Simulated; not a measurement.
# Cs3SbAs2: what a guessed cell relaxes into, part 2 of 3

Where does this trial cell of Cs3SbAs2 go when cell and atoms are let free?

DFT PBE, scalar-relativistic, plane waves, PAW. Earlier steps stand in the parts before.

### 3 Relaxation on the finer mesh

The input, input.yaml:

```yaml
crystal:
  lattice:
    - [7.33491215, 0.0, 0.0]
    - [-3.66745607, 6.35222025, 0.0]
    - [0.0, 0.0, 4.86955442]
  atoms:
    - { symbol: Cs, position: [0.0, 0.5, 0.5] }
    - { symbol: Cs, position: [0.5, 0.5, 0.5] }
    - { symbol: Cs, position: [0.5, 0.0, 0.5] }
    - { symbol: Sb, position: [0.0, 0.0, 0.0] }
    - { symbol: As, position: [0.66666667, 0.33333333, 0.0] }
    - { symbol: As, position: [0.33333333, 0.66666667, 0.0] }
basis:
  ecutwfc: 420
kpoints:
  mp_grid: { grid: [6, 6, 8] }
hamiltonian:
  xc: pbe
scf:
  occupations: { method: gaussian, width: 0.1 }
output:
  forces: true
  stress: true
  eigenvalues: true
relax:
  adjacent_minimum: "off"
  f_tol: 0.01
  max_steps: 80
  cell: { stress_tol: 0.05 }
```

Started as:

```sh
dft run input.yaml --threads 1 --pin off --max-ram 2048MiB --backend cpu --events-out ev --progress --plain --runs-dir out
```

Log:

```text
Warning: RAYON_NUM_THREADS=1 ignored (pool sized by the plan → 1); use --threads N
Engine: dft, aarch64-unknown-linux-gnu
Pseudopotentials: kind: paw
Pseudopotential: Cs, paw, valence charge 9, recommended cutoff 420 eV (normal), Cs.paw
Pseudopotential: Sb, paw, valence charge 15, recommended cutoff 420 eV (normal), Sb.paw
Pseudopotential: As, paw, valence charge 15, recommended cutoff 420 eV (normal), As.paw
Functional definition: PBE
  parameter kappa = 0.804
  parameter beta = 0.06672455060314922
  exchange = pbe_x(kappa = kappa, mu = beta*pi^2/3)
  correlation = pbe_c(beta = beta)
Crystal: 6 atoms, lattice volume = 226.887 Å³
Basis set: ecut = 420 eV, 4445 PW (Γ), exchange–correlation on 100×100×72 points (8 copies of the dense FFT grid, shifted against one another)
Bands: 44, of which v1, the nominal top of the filled ones, is band 36 counted from 1 (35 counted from 0)
Symmetry: 24 space group operations
Space group: P6/mmm (ITA 191), of the structure as read, at distance tolerance 6.1e-5 Å
k-points: 35 of 288
Non-local potential: Cs, projectors of the file, l = 0: 3, l = 1: 2, l = 2: 2, l = 3: 2
Non-local potential: Sb, projectors of the file, l = 0: 2, l = 1: 2, l = 2: 2, l = 3: 2
Non-local potential: As, projectors of the file, l = 0: 2, l = 1: 2, l = 2: 3, l = 3: 1
PAW form: soft (Blöchl's): semilocal exchange-correlation on the pseudo side does not see the compensation charge
PAW one-centre angular grid: Cs, 194 points (default); XC on 64 Gauss nodes
PAW one-centre angular grid: Sb, 590 points (default); XC on 64 Gauss nodes
PAW one-centre angular grid: As, 590 points (default); XC on 64 Gauss nodes
Initial density: superposition of atomic densities (neutral atoms: chi_scale 0, normalization atom), corrected by the library's trained network
Initial wavefunctions: pseudopotential atomic-orbital guess
Functional: x = pbe(κ = 0.804, μ = 0.2195149727645171), c = pbe(β = 0.06672455060314922)
SCF iter   1: F=—  HF=-33205.924066 eV  |F-HF|=—  |Δ(HF+E_count)|=         —  Δρ=1.09e-2  dr2=1.56e0  ethr=1.77e-3  ⟨swp⟩=11.1  Hψ=7488  notcnv=0  defer=5
preconditioner: auto → Kerker (q_TF=auto, 2.253 Å⁻¹)  [metal: Δε(μ)=0.022 eV  Ē_g=8.712 eV  σ=0.100 eV  W_gap=0.12  n_scr=44 (ndim 8)  ℏωp=14.8 eV  f_vac=0.005  D(μ)=5.51/eV (n_scr^D=32)]
SCF iter   2: F=—  HF=-33205.818398 eV  |F-HF|=—  |Δ(HF+E_count)|=   1.06e-1  Δρ=5.12e-3  dr2=3.29e-1  ethr=1.77e-3  ⟨swp⟩=1.0  Hψ=1820  notcnv=0  defer=6
SCF iter   3: F=—  HF=-33205.793267 eV  |F-HF|=—  |Δ(HF+E_count)|=   2.51e-2  Δρ=1.51e-3  dr2=1.27e-2  ethr=4.57e-4  ⟨swp⟩=1.0  Hψ=1478  notcnv=0  defer=10
SCF iter   4: F=—  HF=-33205.794733 eV  |F-HF|=—  |Δ(HF+E_count)|=   1.47e-3  Δρ=4.86e-4  dr2=2.71e-3  ethr=1.77e-5  ⟨swp⟩=2.0  Hψ=2669  notcnv=0  defer=10
SCF iter   5: F=—  HF=-33205.794259 eV  |F-HF|=—  |Δ(HF+E_count)|=   4.75e-4  Δρ=4.22e-4  dr2=2.51e-3  ethr=3.76e-6  ⟨swp⟩=2.0  Hψ=2038  notcnv=0  defer=10
SCF iter   6: F=—  HF=-33205.794169 eV  |F-HF|=—  |Δ(HF+E_count)|=   8.93e-5  Δρ=3.60e-4  dr2=1.22e-3  ethr=3.48e-6  ⟨swp⟩=1.6  Hψ=1500  notcnv=0  defer=10
SCF iter   7: F=—  HF=-33205.794119 eV  |F-HF|=—  |Δ(HF+E_count)|=   4.98e-5  Δρ=1.53e-4  dr2=2.14e-4  ethr=1.69e-6  ⟨swp⟩=1.0  Hψ=1552  notcnv=0  defer=20
SCF iter   8: F=—  HF=-33205.794112 eV  |F-HF|=—  |Δ(HF+E_count)|=   7.20e-6  Δρ=2.34e-5  dr2=3.10e-6  ethr=2.98e-7  ⟨swp⟩=1.0  Hψ=1477  notcnv=0  defer=20
SCF iter   9: F=—  HF=-33205.794112 eV  |F-HF|=—  |Δ(HF+E_count)|=   2.14e-7  Δρ=5.67e-6  dr2=2.27e-7  ethr=4.31e-9  ⟨swp⟩=2.0  Hψ=1866  notcnv=0  defer=44
SCF iter  10: F=-33205.794112 eV  HF=-33205.794112 eV  |F-HF|=9.89e-9  |Δ(HF+E_count)|=   2.92e-8  Δρ=2.11e-6  dr2=3.22e-8  ethr=1.39e-10  ⟨swp⟩=11.4  Hψ=6471  notcnv=0
SCF 1 converged in 10 iterations: F = -33205.794112 eV  dr2 = 3.22e-8
relax step   1: F+E_penalty+E_count = -33205.79411244 eV  Δ(F+E_penalty+E_count) = +0.000e0 eV  max|allowed force component| = 7.951e-18 eV/Å  Δτ_max = 0.0000 Å  P = +3.802 GPa  Ω = 226.887 Å³  (10 SCF iters, dr2 threshold 1.00e-7 eV, accepted)
Crystal: 6 atoms, lattice volume = 243.817 Å³
Basis set: ecut = 420 eV, 4769 PW (Γ), exchange–correlation on 100×100×72 points (8 copies of the dense FFT grid, shifted against one another)
Initial density: handed on by an earlier stage of this run
Initial wavefunctions: those handed on with the density
iter 1 solved again at ethr=8.53e-4 eV; its pass at ethr=3.10e-3 eV (dr2=6.14e-1 eV) is discarded
SCF iter   1: F=—  HF=-33206.259653 eV  |F-HF|=—  |Δ(HF+E_count)|=         —  Δρ=7.08e-3  dr2=6.19e-1  ethr=8.53e-4  ⟨swp⟩=2.1  Hψ=8057  notcnv=0
preconditioner: auto → Kerker (q_TF=auto, 2.226 Å⁻¹)  [metal: Δε(μ)=0.012 eV  Ē_g=8.645 eV  σ=0.100 eV  W_gap=0.07  n_scr=44 (ndim 8)  ℏωp=14.3 eV  f_vac=0.004  D(μ)=8.41/eV (n_scr^D=58)]
SCF iter   2: F=—  HF=-33206.221737 eV  |F-HF|=—  |Δ(HF+E_count)|=   3.79e-2  Δρ=2.99e-3  dr2=1.04e-1  ethr=8.53e-4  ⟨swp⟩=1.0  Hψ=1540  notcnv=0
SCF iter   3: F=—  HF=-33206.214805 eV  |F-HF|=—  |Δ(HF+E_count)|=   6.93e-3  Δρ=5.80e-4  dr2=1.67e-3  ethr=1.44e-4  ⟨swp⟩=1.2  Hψ=1548  notcnv=0
SCF iter   4: F=—  HF=-33206.215520 eV  |F-HF|=—  |Δ(HF+E_count)|=   7.15e-4  Δρ=3.96e-4  dr2=1.87e-3  ethr=2.33e-6  ⟨swp⟩=2.5  Hψ=2716  notcnv=0
SCF iter   5: F=—  HF=-33206.215368 eV  |F-HF|=—  |Δ(HF+E_count)|=   1.52e-4  Δρ=1.63e-4  dr2=2.93e-4  ethr=2.33e-6  ⟨swp⟩=1.0  Hψ=1563  notcnv=0
SCF iter   6: F=—  HF=-33206.215361 eV  |F-HF|=—  |Δ(HF+E_count)|=   7.06e-6  Δρ=4.46e-5  dr2=2.34e-5  ethr=4.08e-7  ⟨swp⟩=1.4  Hψ=1601  notcnv=0
SCF iter   7: F=—  HF=-33206.215358 eV  |F-HF|=—  |Δ(HF+E_count)|=   2.98e-6  Δρ=2.15e-5  dr2=3.05e-6  ethr=3.25e-8  ⟨swp⟩=2.0  Hψ=2783  notcnv=0
SCF iter   8: F=-33206.215358 eV  HF=-33206.215358 eV  |F-HF|=1.05e-7  |Δ(HF+E_count)|=   5.99e-7  Δρ=7.49e-6  dr2=4.40e-7  ethr=8.33e-10  ⟨swp⟩=8.1  Hψ=6739  notcnv=0
SCF 2 converged in 8 iterations: F = -33206.215358 eV  dr2 = 4.40e-7
relax step   2: F+E_penalty+E_count = -33206.21535825 eV  Δ(F+E_penalty+E_count) = -4.212e-1 eV  max|allowed force component| = 6.843e-18 eV/Å  Δτ_max = 0.0000 Å  P = +1.963 GPa  Ω = 243.817 Å³  energy of the carried Pulay correction = -8.519e-4 eV  (8 SCF iters, dr2 threshold 6.00e-7 eV, accepted)
Crystal: 6 atoms, lattice volume = 257.120 Å³
Basis set: ecut = 420 eV, 5045 PW (Γ), exchange–correlation on 100×100×72 points (8 copies of the dense FFT grid, shifted against one another)
iter 1 solved again at ethr=7.82e-4 eV; its pass at ethr=3.10e-3 eV (dr2=5.63e-1 eV) is discarded
SCF iter   1: F=—  HF=-33206.494735 eV  |F-HF|=—  |Δ(HF+E_count)|=         —  Δρ=6.88e-3  dr2=5.66e-1  ethr=7.82e-4  ⟨swp⟩=1.6  Hψ=8358  notcnv=0
preconditioner: auto → LDOS  [metal: Δε(μ)=0.022 eV  Ē_g=8.596 eV  σ=0.100 eV  W_gap=0.12  n_scr=44 (ndim 8)  ℏωp=13.9 eV  f_vac=0.012  D(μ)=8.90/eV (n_scr^D=58)  β→1.0]
SCF iter   2: F=—  HF=-33206.455102 eV  |F-HF|=—  |Δ(HF+E_count)|=   3.96e-2  Δρ=1.90e-3  dr2=9.34e-3  ethr=7.82e-4  ⟨swp⟩=1.1  Hψ=1543  notcnv=0
SCF iter   3: F=—  HF=-33206.454176 eV  |F-HF|=—  |Δ(HF+E_count)|=   9.26e-4  Δρ=5.25e-4  dr2=9.04e-4  ethr=1.30e-5  ⟨swp⟩=2.0  Hψ=2739  notcnv=0
SCF iter   4: F=—  HF=-33206.454081 eV  |F-HF|=—  |Δ(HF+E_count)|=   9.52e-5  Δρ=1.49e-4  dr2=1.77e-4  ethr=1.26e-6  ⟨swp⟩=2.0  Hψ=2733  notcnv=0
SCF iter   5: F=—  HF=-33206.454103 eV  |F-HF|=—  |Δ(HF+E_count)|=   2.16e-5  Δρ=4.31e-5  dr2=1.48e-5  ethr=2.45e-7  ⟨swp⟩=2.0  Hψ=2516  notcnv=0
SCF iter   6: F=—  HF=-33206.454102 eV  |F-HF|=—  |Δ(HF+E_count)|=   1.00e-6  Δρ=1.28e-5  dr2=1.14e-6  ethr=2.05e-8  ⟨swp⟩=2.0  Hψ=2794  notcnv=0
SCF iter   7: F=-33206.454101 eV  HF=-33206.454102 eV  |F-HF|=2.82e-7  |Δ(HF+E_count)|=   7.40e-8  Δρ=5.27e-6  dr2=3.20e-7  ethr=8.33e-10  ⟨swp⟩=9.7  Hψ=7166  notcnv=0
SCF 3 converged in 7 iterations: F = -33206.454101 eV  dr2 = 3.20e-7
relax step   3: F+E_penalty+E_count = -33206.45410122 eV  Δ(F+E_penalty+E_count) = -2.387e-1 eV  max|allowed force component| = 1.152e-17 eV/Å  Δτ_max = 0.0000 Å  P = +0.802 GPa  Ω = 257.120 Å³  energy of the carried Pulay correction = -1.482e-3 eV  (7 SCF iters, dr2 threshold 6.00e-7 eV, accepted)
[... from here on, the SCF cycles and remarks between the steps are left out ...]
relax step   4: F+E_penalty+E_count = -33206.60035007 eV  Δ(F+E_penalty+E_count) = -1.462e-1 eV  max|allowed force component| = 9.830e-18 eV/Å  Δτ_max = 0.0000 Å  P = -0.041 GPa  Ω = 265.584 Å³  energy of the carried Pulay correction = -1.870e-3 eV  (7 SCF iters, dr2 threshold 6.00e-7 eV, accepted)
relax step   5: F+E_penalty+E_count = -33206.69692901 eV  Δ(F+E_penalty+E_count) = -9.658e-2 eV  max|allowed force component| = 5.686e-18 eV/Å  Δτ_max = 0.0000 Å  P = -0.734 GPa  Ω = 267.415 Å³  energy of the carried Pulay correction = -1.960e-3 eV  (7 SCF iters, dr2 threshold 6.00e-7 eV, accepted)
relax step   6: F+E_penalty+E_count = -33206.74185061 eV  Δ(F+E_penalty+E_count) = -4.492e-2 eV  max|allowed force component| = 2.313e-18 eV/Å  Δτ_max = 0.0000 Å  P = -0.477 GPa  Ω = 259.574 Å³  energy of the carried Pulay correction = -1.614e-3 eV  (6 SCF iters, dr2 threshold 6.00e-7 eV, accepted)
relax step   7: F+E_penalty+E_count = -33206.78236472 eV  Δ(F+E_penalty+E_count) = -4.051e-2 eV  max|allowed force component| = 1.137e-17 eV/Å  Δτ_max = 0.0000 Å  P = -0.351 GPa  Ω = 252.627 Å³  energy of the carried Pulay correction = -1.299e-3 eV  (6 SCF iters, dr2 threshold 6.00e-7 eV, accepted)
relax step   8: F+E_penalty+E_count = -33206.80126150 eV  Δ(F+E_penalty+E_count) = -1.890e-2 eV  max|allowed force component| = 1.041e-17 eV/Å  Δτ_max = 0.0000 Å  P = +0.011 GPa  Ω = 244.265 Å³  energy of the carried Pulay correction = -9.067e-4 eV  (6 SCF iters, dr2 threshold 6.00e-7 eV, accepted)
relax step   9: F+E_penalty+E_count = -33206.80213764 eV  Δ(F+E_penalty+E_count) = -8.761e-4 eV  max|allowed force component| = 3.469e-18 eV/Å  Δτ_max = 0.0000 Å  P = -0.008 GPa  Ω = 243.583 Å³  energy of the carried Pulay correction = -8.749e-4 eV  (5 SCF iters, dr2 threshold 8.07e-8 eV, accepted)
relax step  10: F+E_penalty+E_count = -33206.84366240 eV  Δ(F+E_penalty+E_count) = -4.152e-2 eV  max|allowed force component| = 3.951e-18 eV/Å  Δτ_max = 0.0000 Å  P = +0.256 GPa  Ω = 243.583 Å³  stress off target by 7.03e-1 GPa  SCF on the basis re-selected at this cell (its energy is not comparable with the rows above)  (7 SCF iters)
relax step  11: F+E_penalty+E_count = -33206.84998172 eV  Δ(F+E_penalty+E_count) = -6.319e-3 eV  max|allowed force component| = 8.577e-18 eV/Å  Δτ_max = 0.0000 Å  P = +0.048 GPa  Ω = 245.359 Å³  energy of the carried Pulay correction = -8.196e-5 eV  (4 SCF iters, dr2 threshold 6.00e-7 eV, accepted)
relax step  12: F+E_penalty+E_count = -33206.85031401 eV  Δ(F+E_penalty+E_count) = -3.323e-4 eV  max|allowed force component| = 4.530e-18 eV/Å  Δτ_max = 0.0000 Å  P = -0.004 GPa  Ω = 245.745 Å³  energy of the carried Pulay correction = -1.001e-4 eV  (4 SCF iters, dr2 threshold 5.96e-8 eV, accepted)
Basis set: ecut = 420 eV, 4773 PW (Γ), exchange–correlation on 96×96×90 points (8 copies of the dense FFT grid, shifted against one another)
iter 1 solved again at ethr=3.41e-8 eV; its pass at ethr=3.10e-3 eV (dr2=2.45e-5 eV) is discarded
SCF iter   1: F=—  HF=-33206.850458 eV  |F-HF|=—  |Δ(HF+E_count)|=         —  Δρ=8.91e-6  dr2=4.27e-8  ethr=3.41e-8  ⟨swp⟩=3.9  Hψ=12185  notcnv=0
preconditioner: auto → LDOS  [metal: Δε(μ)=0.007 eV  Ē_g=8.776 eV  σ=0.100 eV  W_gap=0.04  n_scr=46 (ndim 8)  ℏωp=14.2 eV  f_vac=0.018  D(μ)=5.98/eV (n_scr^D=28)  β→1.0]
SCF iter   2: F=—  HF=-33206.850411 eV  |F-HF|=—  |Δ(HF+E_count)|=   4.68e-5  Δρ=1.76e-6  dr2=7.08e-9  ethr=5.93e-11  ⟨swp⟩=2.7  Hψ=2920  notcnv=0
SCF iter   3: F=—  HF=-33206.850411 eV  |F-HF|=—  |Δ(HF+E_count)|=   8.37e-9  Δρ=5.92e-7  dr2=1.42e-9  ethr=9.83e-12  ⟨swp⟩=2.0  Hψ=2811  notcnv=0
SCF iter   4: F=—  HF=-33206.850411 eV  |F-HF|=—  |Δ(HF+E_count)|=   2.04e-9  Δρ=2.45e-7  dr2=1.44e-10  ethr=1.97e-12  ⟨swp⟩=2.0  Hψ=2807  notcnv=0
SCF iter   5: F=-33206.850411 eV  HF=-33206.850411 eV  |F-HF|=7.28e-12  |Δ(HF+E_count)|=  1.24e-10  Δρ=7.60e-8  dr2=2.83e-11  ethr=1.00e-12  ⟨swp⟩=7.0  Hψ=5994  notcnv=0
SCF 13 converged in 5 iterations: F = -33206.850411 eV  dr2 = 2.83e-11
relax step  13: F+E_penalty+E_count = -33206.85041145 eV  Δ(F+E_penalty+E_count) = -9.744e-5 eV  max|allowed force component| = 7.228e-18 eV/Å  Δτ_max = 0.0000 Å  P = -0.004 GPa  Ω = 245.745 Å³  stress off target by 5.96e-3 GPa  SCF on the basis re-selected at this cell (its energy is not comparable with the rows above)  (5 SCF iters)
basis re-selected at this cell: Δ(F+E_penalty+E_count) = -9.744e-5 eV, ΔP = -0.001 GPa vs the last step (what re-selecting the basis moved, of the pressure what is left beyond the Pulay correction that the steps carried, after the strain that the cell walked since its last selection, with what the two solves' SCF thresholds leave and, on support functions, any second-order correction that the steps lacked; it is no measure of the basis error at this ecutwfc). The dense FFT grid was sized anew with the basis: this SCF ran on 48×48×45 points, the steps before it on 48×48×40, so part of this shift can come from that change (see relax.cell in the input reference). This SCF's stress stands 5.96e-3 GPa from its target on what of the cell is left free (relax.cell.stress_tol is 5.00e-2 GPa) and its largest allowed force component is 7.23e-18 eV/Å (relax.f_tol is 1.00e-2 eV/Å): within both
SCF converged after 5 iterations
Free energy (F): -33206.850411 eV
Harris-Foulkes:  -33206.850411 eV  (|F-HF|=7.28e-12)
Internal energy: -33206.820492 eV  (E = F + TS)
E sigma→0 (E₀):  -33206.835452 eV
Entropy (-TS):   -0.029919 eV (-4.987 meV/atom)
Fermi energy:    5.923225 eV
--- Per-component energies (eV) ---
  E_band       = -920.865450
  E_kinetic    = 837.123175
  E_local      = -7103.957319  (includes V_loc(G=0)·N_el)
  E_nonlocal   = -890.574892
  E_hartree    = 3477.906001
  E_xc         = -817.329904
  E_vxc        = -630.721578  (∫ρ·V_xc dr)
  E_paw        = -23443.412791  (= ΣΔE_a)
  E_vpaw       = -88.547098  (= ΣTr[D̂ρ^β])
  E_aug_tail   = 0.000010  (compensation charges beyond the density's cutoff)
  E_ewald      = -5266.574773
  E_smearing   = -0.029919  (= −TS)
  E_closure    = 0.000000  (closes the sum)
  Σ components = -33206.850411   (vs F -33206.850411, Δ=0.00e0)
--- Forces (eV/Å), atoms counted from 1 ---
  atom   1  Cs     0.00000000     0.00000000     0.00000000
  atom   2  Cs     0.00000000     0.00000000     0.00000000
  atom   3  Cs     0.00000000     0.00000000     0.00000000
  atom   4  Sb     0.00000000    -0.00000000     0.00000000
  atom   5  As     0.00000000    -0.00000000     0.00000000
  atom   6  As    -0.00000000     0.00000000     0.00000000
  max |Σ_I F_I| component: 1.73e-18 eV/Å
--- Stress (GPa, compression-positive) ---
       -0.005963       0.000000       0.000000
       -0.000000      -0.005963       0.000000
        0.000000       0.000000      -0.001399
  P = ⅓ Tr σ = -0.0044 GPa (-0.044 kbar)
--- Band table (eV; the first three rows and the last of 35) ---
  k-point 0: bands = ["-29.1200", "-29.1200", "-29.1195", "-29.1195", "-28.9424", "-28.9424", "-28.9422", "-28.9422", "-28.8807", "-28.8803", "-22.7262", "-22.7262", "-22.5270", "-22.5270", "-22.4550", "-16.8021", "-16.1849", "-16.1849", "-5.5907", "-4.2138", "-4.2138", "-3.7313", "-3.5973", "-2.8355", "-2.7982", "-2.7982", "-2.3030", "-1.9440", "-1.9440", "-1.8735", "4.4958", "4.5376", "4.5376", "4.8172", "4.8172", "5.6025", "6.3260", "7.1432", "7.7641", "7.7641", "7.8122", "8.8426", "8.8426", "8.9098"]
  k-point 1: bands = ["-29.1200", "-29.1200", "-29.1195", "-29.1195", "-28.9425", "-28.9425", "-28.9422", "-28.9422", "-28.8807", "-28.8803", "-22.7262", "-22.7262", "-22.5270", "-22.5270", "-22.4550", "-16.8018", "-16.1848", "-16.1848", "-5.5758", "-4.2124", "-4.2124", "-4.0796", "-3.1950", "-2.8804", "-2.8081", "-2.8081", "-2.3028", "-1.9434", "-1.9434", "-1.8684", "4.6130", "4.6130", "4.6601", "4.7643", "4.7643", "5.3499", "6.0092", "7.4896", "7.7451", "7.7451", "8.0090", "8.9016", "8.9016", "9.0350"]
  k-point 2: bands = ["-29.1200", "-29.1200", "-29.1195", "-29.1195", "-28.9425", "-28.9425", "-28.9422", "-28.9422", "-28.8807", "-28.8803", "-22.7262", "-22.7262", "-22.5270", "-22.5270", "-22.4550", "-16.8010", "-16.1845", "-16.1845", "-5.5383", "-4.3933", "-4.2091", "-4.2091", "-2.9878", "-2.8316", "-2.8316", "-2.7440", "-2.3025", "-1.9422", "-1.9422", "-1.8554", "4.6458", "4.6458", "4.8065", "4.8065", "4.8568", "5.1113", "5.5442", "7.7091", "7.7091", "7.9195", "8.5351", "8.8692", "8.8692", "9.5466"]
  k-point 34: bands = ["-29.1202", "-29.1197", "-29.1197", "-29.1193", "-28.9425", "-28.9424", "-28.9424", "-28.9422", "-28.8805", "-28.8805", "-22.7262", "-22.7262", "-22.5271", "-22.5271", "-22.4550", "-16.5099", "-16.5099", "-16.1881", "-4.2991", "-4.2991", "-4.1114", "-4.1114", "-3.8336", "-2.9587", "-2.9587", "-2.9152", "-2.5195", "-2.3024", "-2.3024", "-2.0001", "4.6519", "4.6519", "5.0366", "5.2953", "5.2953", "5.3293", "6.5864", "7.0619", "7.0619", "9.1415", "9.1415", "9.7035", "10.0343", "10.3350"]
--- Relaxed structure (11 steps of the walk, 11 accepted, 2 SCFs on fresh bases) ---
  F+E_penalty+E_count = -33206.85041145 eV   max|allowed force component| = 7.228e-18 eV/Å   (the final SCF, on the basis selected at the relaxed cell)
  cell:  # Å, volume = 245.7446 Å³
    - [6.882461492814569, -2.70868338694259e-9, 9.001473255986666e-27]
    - [-3.4412307440614955, 5.96038649469993, -1.9807503556513197e-17]
    - [0.0, -1.51842525331316e-17, 5.990536154276042]
  atoms:
    - { symbol: Cs, position: [-5.4874269187629733e-17, 0.5, 0.49999999999999994] }
    - { symbol: Cs, position: [0.5, 0.5000000000000001, 0.49999999999999994] }
    - { symbol: Cs, position: [0.5, -4.096068884243542e-26, 0.49999999999999994] }
    - { symbol: Sb, position: [1.657680044059613e-35, 9.843149028722364e-35, -1.647934782011015e-36] }
    - { symbol: As, position: [0.6666666666666667, 0.3333333333333333, 0.0] }
    - { symbol: As, position: [0.3333333333333333, 0.6666666666666666, -3.851859888774472e-34] }
```

Run time: 5.8 min. Hardware: 1 thread of Arm Neoverse V1, shared host; peak memory 0.65 GiB.

Relaxation path:

```csv
step,E - E(step 1) (eV/cell),largest force component (eV/Å),pressure (GPa),volume (Å³)
1,0.0000,0.0000,3.80,226.89
2,-0.4212,0.0000,1.96,243.82
3,-0.6600,0.0000,0.80,257.12
4,-0.8062,0.0000,-0.04,265.58
5,-0.9028,0.0000,-0.73,267.41
6,-0.9477,0.0000,-0.48,259.57
7,-0.9883,0.0000,-0.35,252.63
8,-1.0071,0.0000,0.01,244.26
9,-1.0080,0.0000,-0.01,243.58
10,-1.0495,0.0000,0.26,243.58
11,-1.0559,0.0000,0.05,245.36
12,-1.0562,0.0000,0.00,245.74
13,-1.0563,0.0000,0.00,245.74
```

Step 1 is the start. Steps 10, 13 each repeat the geometry before them on a plane-wave basis chosen anew, so the energy can jump there without any move.

|  | before | after | change |
| --- | --- | --- | --- |
| a (Å) | 7.335 | 6.882 | -6.2 % |
| b (Å) | 7.335 | 6.882 | -6.2 % |
| c (Å) | 4.870 | 5.991 | +23.0 % |
| volume (Å³/atom) | 37.81 | 40.96 | +8.3 % |
| shortest distance (Å) | 3.227 | 3.441 | +6.6 % |
| space group (0.01 Å) | P6/mmm | P6/mmm | same |

The run keeps the 24 symmetry operations of the start, so it could not have lowered the symmetry.

(Continued in part 3 of 3.)
